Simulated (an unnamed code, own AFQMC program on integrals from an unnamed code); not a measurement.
# CH2Ge (singlet): quantum Monte Carlo beside coupled cluster at distance Ge1–C2 = 2.657 Å, cc-pVDZ, part 2 of 2

unnamed code, Gaussian basis, and an in-house AFQMC program on its integrals; all values are calculated; cc-pVDZ, frozen cores. The steps go on from the part before.

### 12 UHF

The input, in.yaml:

```yaml
crystal:
  periodic: [false, false, false]
  atoms:
    - {symbol: Ge, position_ang: [0.000000, -0.062577, 0.393381]}
    - {symbol: C, position_ang: [0.000000, 0.310644, -2.237275]}
    - {symbol: H, position_ang: [0.000000, 0.964102, 1.521740]}
    - {symbol: H, position_ang: [0.000000, -0.155999, -3.212302]}
basis:
  gaussian: {orbitals: cc-pVDZ}
magnetization: {spin_polarized: true, initial_magnetization: 0}
hamiltonian: {xc: hf}
output: {orbitals: {seedname: orbitals}}
```

Run with:

```
$ dft run in.yaml --threads 1 --pin off --events-out ev --progress --plain --max-ram 1382MiB
```

The program printed (excerpt; [...] marks lines left out):

```text
Functional definition: HF
  name "HF"
  cite "Fock, Z. Phys. 61, 126 (1930) doi:10.1007/BF01340294"
  parent pbe
[...]
548 factors; integrals over basis functions are off by at most 1.2e-3 eV
[...]
mean field -57528.89244943 eV, -2114.1478030328 hartree, gradient 2.2e-5 eV, S^2 1.538849; 10 other end points of the search recorded, 0 dependent functions left out
reference -57528.89244943 eV, -2114.1478030328 hartree; 20, 20 occupied and 31, 31 virtual orbitals, 548 factors
Total energy: -57528.89244943 eV, -2114.1478030328 hartree
```

Run time: 4.9 s. Hardware: 1 thread of Arm Neoverse V2, shared host.

From the report: ⟨S²⟩ of the determinant 1.539 (pure singlet: 0.00). The determinant is far from a pure spin state, so its energy mixes those of several spin states (harmless only where they are near-degenerate, as at dissociation).

### 13 CCSD(T) on UHF

in.yaml, as its differences from that of step 12:

```diff
@@ -10,3 +10,2 @@
 magnetization: {spin_polarized: true, initial_magnetization: 0}
-hamiltonian: {xc: hf}
-output: {orbitals: {seedname: orbitals}}
+correlation: {method: ccsd_t, electrons: outside_noble_gas, hamiltonian_folder: ham}
```

Same command.

The program printed (excerpt; [...] marks lines left out):

```text
Functional definition: HF
  name "HF"
  cite "Fock, Z. Phys. 61, 126 (1930) doi:10.1007/BF01340294"
  parent pbe
[...]
548 factors; integrals over basis functions are off by at most 1.2e-3 eV
[...]
mean field -57528.89244943 eV, -2114.1478030328 hartree, gradient 2.1e-6 eV, S^2 1.538842; 28 other end points of the search recorded, 0 dependent functions left out
determinant -57528.89244943 eV, -2114.1478030328 hartree, with singles and doubles -57534.05751880 eV, -2114.3376158311 hartree
determinant -57528.70336448 eV, -2114.1408542889 hartree, with singles and doubles -57533.89842362 eV, -2114.3317691911 hartree
determinant -57528.55862891 eV, -2114.1355353548 hartree, with singles and doubles -57533.75260712 eV, -2114.3264105333 hartree
determinant -57528.53729200 eV, -2114.1347512378 hartree, with singles and doubles -57533.89275234 eV, -2114.3315607755 hartree
[...]
determinant -57526.76742382 eV, -2114.0697097818 hartree, with singles and doubles -57533.76484088 eV, -2114.3268601158 hartree
determinant -57528.66571565 eV, -2114.1394707200 hartree, with singles and doubles -57534.03202273 eV, -2114.3366788677 hartree
determinant -57528.66571565 eV, -2114.1394707200 hartree, with singles and doubles -57534.09219587 eV, -2114.3388901900 hartree
15 core orbitals not correlated: weight in the atoms' cores, before any rotation towards them, 1.000 or more for the frozen orbitals, at most 0.000 for the correlated occupied ones
reference -57528.89244943 eV, -2114.1478030328 hartree; 5, 5 occupied and 31, 31 virtual orbitals, 548 factors
second order -3.87522185 eV of doubles, -0.00000000 eV of singles
cycle   1  -5.19637474 eV  change   -1.0e-6 eV  update   4.1e-6
perturbative correction -0.20631450 eV, -0.0075819181 hartree
WARN: the results are in doubt because among natural orbitals full CI differs from the method by -0.157 eV
Total energy: -57534.29513868 eV, -2114.3463482005 hartree
In doubt: among natural orbitals full CI differs from the method by -0.157 eV
```

Wall time 33 s (1 thread of Arm Neoverse V2, shared host).

From the report: ⟨S²⟩ of the determinant 1.539 (pure singlet: 0.00); correlation -5.4027 eV; T1 0.057; largest double amplitude 0.09. The determinant is far from a pure spin state, so its energy mixes those of several spin states (harmless only where they are near-degenerate, as at dissociation). The program marks this result as in doubt; its last lines say why.

This run also writes the integrals to the folder ham.

### 14 CCSDT(Q) on UHF

in.yaml, as its differences from that of step 13:

```diff
@@ -10,2 +10,2 @@
 magnetization: {spin_polarized: true, initial_magnetization: 0}
-correlation: {method: ccsd_t, electrons: outside_noble_gas, hamiltonian_folder: ham}
+correlation: {method: ccsdt_q, electrons: outside_noble_gas}
```

Launched as before.

The program printed (excerpt; [...] marks lines left out):

```text
Functional definition: HF
  name "HF"
  cite "Fock, Z. Phys. 61, 126 (1930) doi:10.1007/BF01340294"
  parent pbe
[...]
962 factors; integrals over basis functions are off by at most 1.8e-7 eV
[...]
mean field -57528.89250372 eV, -2114.1478050280 hartree, gradient 2.3e-6 eV, S^2 1.538842; 29 other end points of the search recorded, 0 dependent functions left out
determinant -57528.89250372 eV, -2114.1478050280 hartree, with singles and doubles -57534.05757036 eV, -2114.3376177257 hartree
determinant -57528.70342157 eV, -2114.1408563868 hartree, with singles and doubles -57533.89847688 eV, -2114.3317711484 hartree
determinant -57528.55867851 eV, -2114.1355371776 hartree, with singles and doubles -57533.75265473 eV, -2114.3264122830 hartree
determinant -57528.53734283 eV, -2114.1347531058 hartree, with singles and doubles -57533.89279674 eV, -2114.3315624069 hartree
[...]
determinant -57526.76747455 eV, -2114.0697116462 hartree, with singles and doubles -57533.76489123 eV, -2114.3268619660 hartree
determinant -57528.66577065 eV, -2114.1394727411 hartree, with singles and doubles -57534.03207774 eV, -2114.3366808892 hartree
determinant -57528.66577065 eV, -2114.1394727411 hartree, with singles and doubles -57534.09224910 eV, -2114.3388921462 hartree
15 core orbitals not correlated: weight in the atoms' cores, before any rotation towards them, 1.000 or more for the frozen orbitals, at most 0.000 for the correlated occupied ones
reference -57528.89250372 eV, -2114.1478050280 hartree; 5, 5 occupied and 31, 31 virtual orbitals, 962 factors
second order -3.87523639 eV of doubles, -0.00000000 eV of singles
cycle   1  -4.63653109 eV  change   -7.6e-1 eV  update   9.3e-2
[...]
cycle  59  -5.60402146 eV  change   -1.1e-7 eV  update   2.6e-7
perturbative correction -0.07336435 eV, -0.0026960902 hartree
Total energy: -57534.56988953 eV, -2114.3564451082 hartree
```

Wall time 71 s (1 thread of Arm Neoverse V2, shared host); peak memory 0.3 GiB.

From the report: ⟨S²⟩ of the determinant 1.539 (pure singlet: 0.00); correlation -5.6774 eV; T1 0.104; largest double amplitude 0.46. The determinant is far from a pure spin state, so its energy mixes those of several spin states (harmless only where they are near-degenerate, as at dissociation).

### 15 Phaseless AFQMC, single-determinant trial on UHF

It reads the integrals that the CCSD(T) run on this determinant wrote.

Run with:

```
$ afqmc ham --method phaseless --trial hf --walkers 120 --populations 1 --least-time 40 --time-step 0.005 --steps-per-block 20 --equilibration-blocks 160 --max-blocks 600 --target-error 0.00228 --factor-cut 1e-05 --start spin_pure --seed 7364 --taylor-order 6
```

The program printed:

```text
orbitals 36  electrons 5 5  factors 268 of 548
reference energy -2114.14780303 Eh
CCSD correlation -0.19096315 Eh in 24 cycles, weight of the determinant in the CISD state 0.8046
energy of the start -2114.158332 Eh
 block  time / (1/Eh)  mean weight  energy / Eh
     1     0.100  1.0009  -2114.191492
     2     0.200  1.0012  -2114.216628
     3     0.300  1.0022  -2114.239508
     4     0.400  1.0007  -2114.253273
     5     0.500  1.0010  -2114.273123
     6     0.600  1.0014  -2114.272885
     7     0.700  1.0016  -2114.286559
     8     0.800  1.0004  -2114.302936
     9     0.900  0.9999  -2114.309896
    10     1.000  1.0008  -2114.315567
    15     1.500  1.0008  -2114.338161
    29     2.900  1.0000  -2114.364246
    43     4.300  1.0013  -2114.348132
    57     5.700  0.9992  -2114.367480
    71     7.100  0.9988  -2114.337664
    85     8.500  1.0005  -2114.366185
    99     9.900  1.0018  -2114.345226
   113    11.300  1.0022  -2114.339986
   127    12.700  1.0015  -2114.361486
   141    14.100  0.9994  -2114.378567
   155    15.500  0.9996  -2114.386771
   169    16.900  0.9982  -2114.336878
   183    18.300  1.0014  -2114.371708
   197    19.700  1.0007  -2114.391127
   211    21.100  0.9986  -2114.371605
   225    22.500  1.0002  -2114.361321
   239    23.900  1.0011  -2114.347615
   253    25.300  1.0013  -2114.328558
   267    26.700  1.0028  -2114.368145
   281    28.100  1.0008  -2114.394586
   295    29.500  0.9889  -2114.371119
   309    30.900  0.9997  -2114.353384
   323    32.300  1.0014  -2114.380986
   337    33.700  1.0016  -2114.370075
   351    35.100  0.9992  -2114.373400
   365    36.500  1.0001  -2114.360908
   379    37.900  0.9987  -2114.346574
   393    39.300  0.9983  -2114.359108
   407    40.700  1.0008  -2114.344975
   421    42.100  1.0001  -2114.344638
   435    43.500  0.9994  -2114.368019
   449    44.900  0.9996  -2114.345835
   463    46.300  1.0000  -2114.342961
   477    47.700  0.9925  -2114.335228
   491    49.100  1.0010  -2114.357280
   505    50.500  1.0007  -2114.337735
   519    51.900  0.9997  -2114.355348
   533    53.300  1.0011  -2114.372701
   547    54.700  0.9996  -2114.358988
blocks merged  error / Eh  count
     1  0.000650  400
     2  0.000866  200
     4  0.001130  100
     8  0.001412  50
    16  0.001730  25
    32  0.001683  12
energy -2114.356533 +/- 0.001730 Eh
```

Hardware: 1 thread of Arm Neoverse V2, shared host.

Energy -57534.5723 ± 0.0471 eV. 

### 16 All levels side by side

On the RHF determinant, counted from CCSDT(Q) (a yardstick, not exact):

```tsv
level	energy (eV)	from CCSDT(Q) (kJ/mol)	statistical error (kJ/mol)
HF	-57526.7674	+761.3	
MP2	-57532.3730	+220.4	
CCSD	-57533.7648	+86.1	
CCSD(T)	-57534.5272	+12.6	
CCSDT(Q)	-57534.6573	0.0	
Phaseless AFQMC, CISD trial, step 0.005, 60 walkers	-57534.3083	+33.7	4.2
```

On the UHF determinant, counted from CCSDT(Q) (a yardstick, not exact):

```tsv
level	energy (eV)	from CCSDT(Q) (kJ/mol)	statistical error (kJ/mol)
HF	-57528.8924	+547.8	
MP2	-57532.7677	+173.9	
CCSD	-57534.0888	+46.4	
CCSD(T)	-57534.2951	+26.5	
CCSDT(Q)	-57534.5699	0.0	
Phaseless AFQMC, single-determinant trial, step 0.005, 120 walkers	-57534.5723	-0.2	4.5
```

The functionals' totals stand on their own zeros and serve differences with other points: PBE -57569.648 eV; r2SCAN -57578.636 eV; PBE0 -57570.935 eV; B3LYP -57581.050 eV; wB97M-V -57575.567 eV; B2PLYP -57566.837 eV.

### 17 Summary of results

What follows sums up all 2 parts.

| quantity | value |
| --- | --- |
| CCSD(T) on RHF from CCSDT(Q) | +12.6 kJ/mol |
| Phaseless AFQMC, CISD trial on RHF from CCSDT(Q) | +33.7 ± 4.2 kJ/mol |
| CCSD(T) on UHF from CCSDT(Q) | +26.5 kJ/mol |
| Phaseless AFQMC, single-determinant trial on UHF from CCSDT(Q) | -0.2 ± 4.5 kJ/mol |

On RHF the phaseless walk with the CISD trial lies +33.7 kJ/mol from CCSDT(Q), 8 times its error bar. Error bars are statistical and leave out the constraint, the time step and what remains of the start.
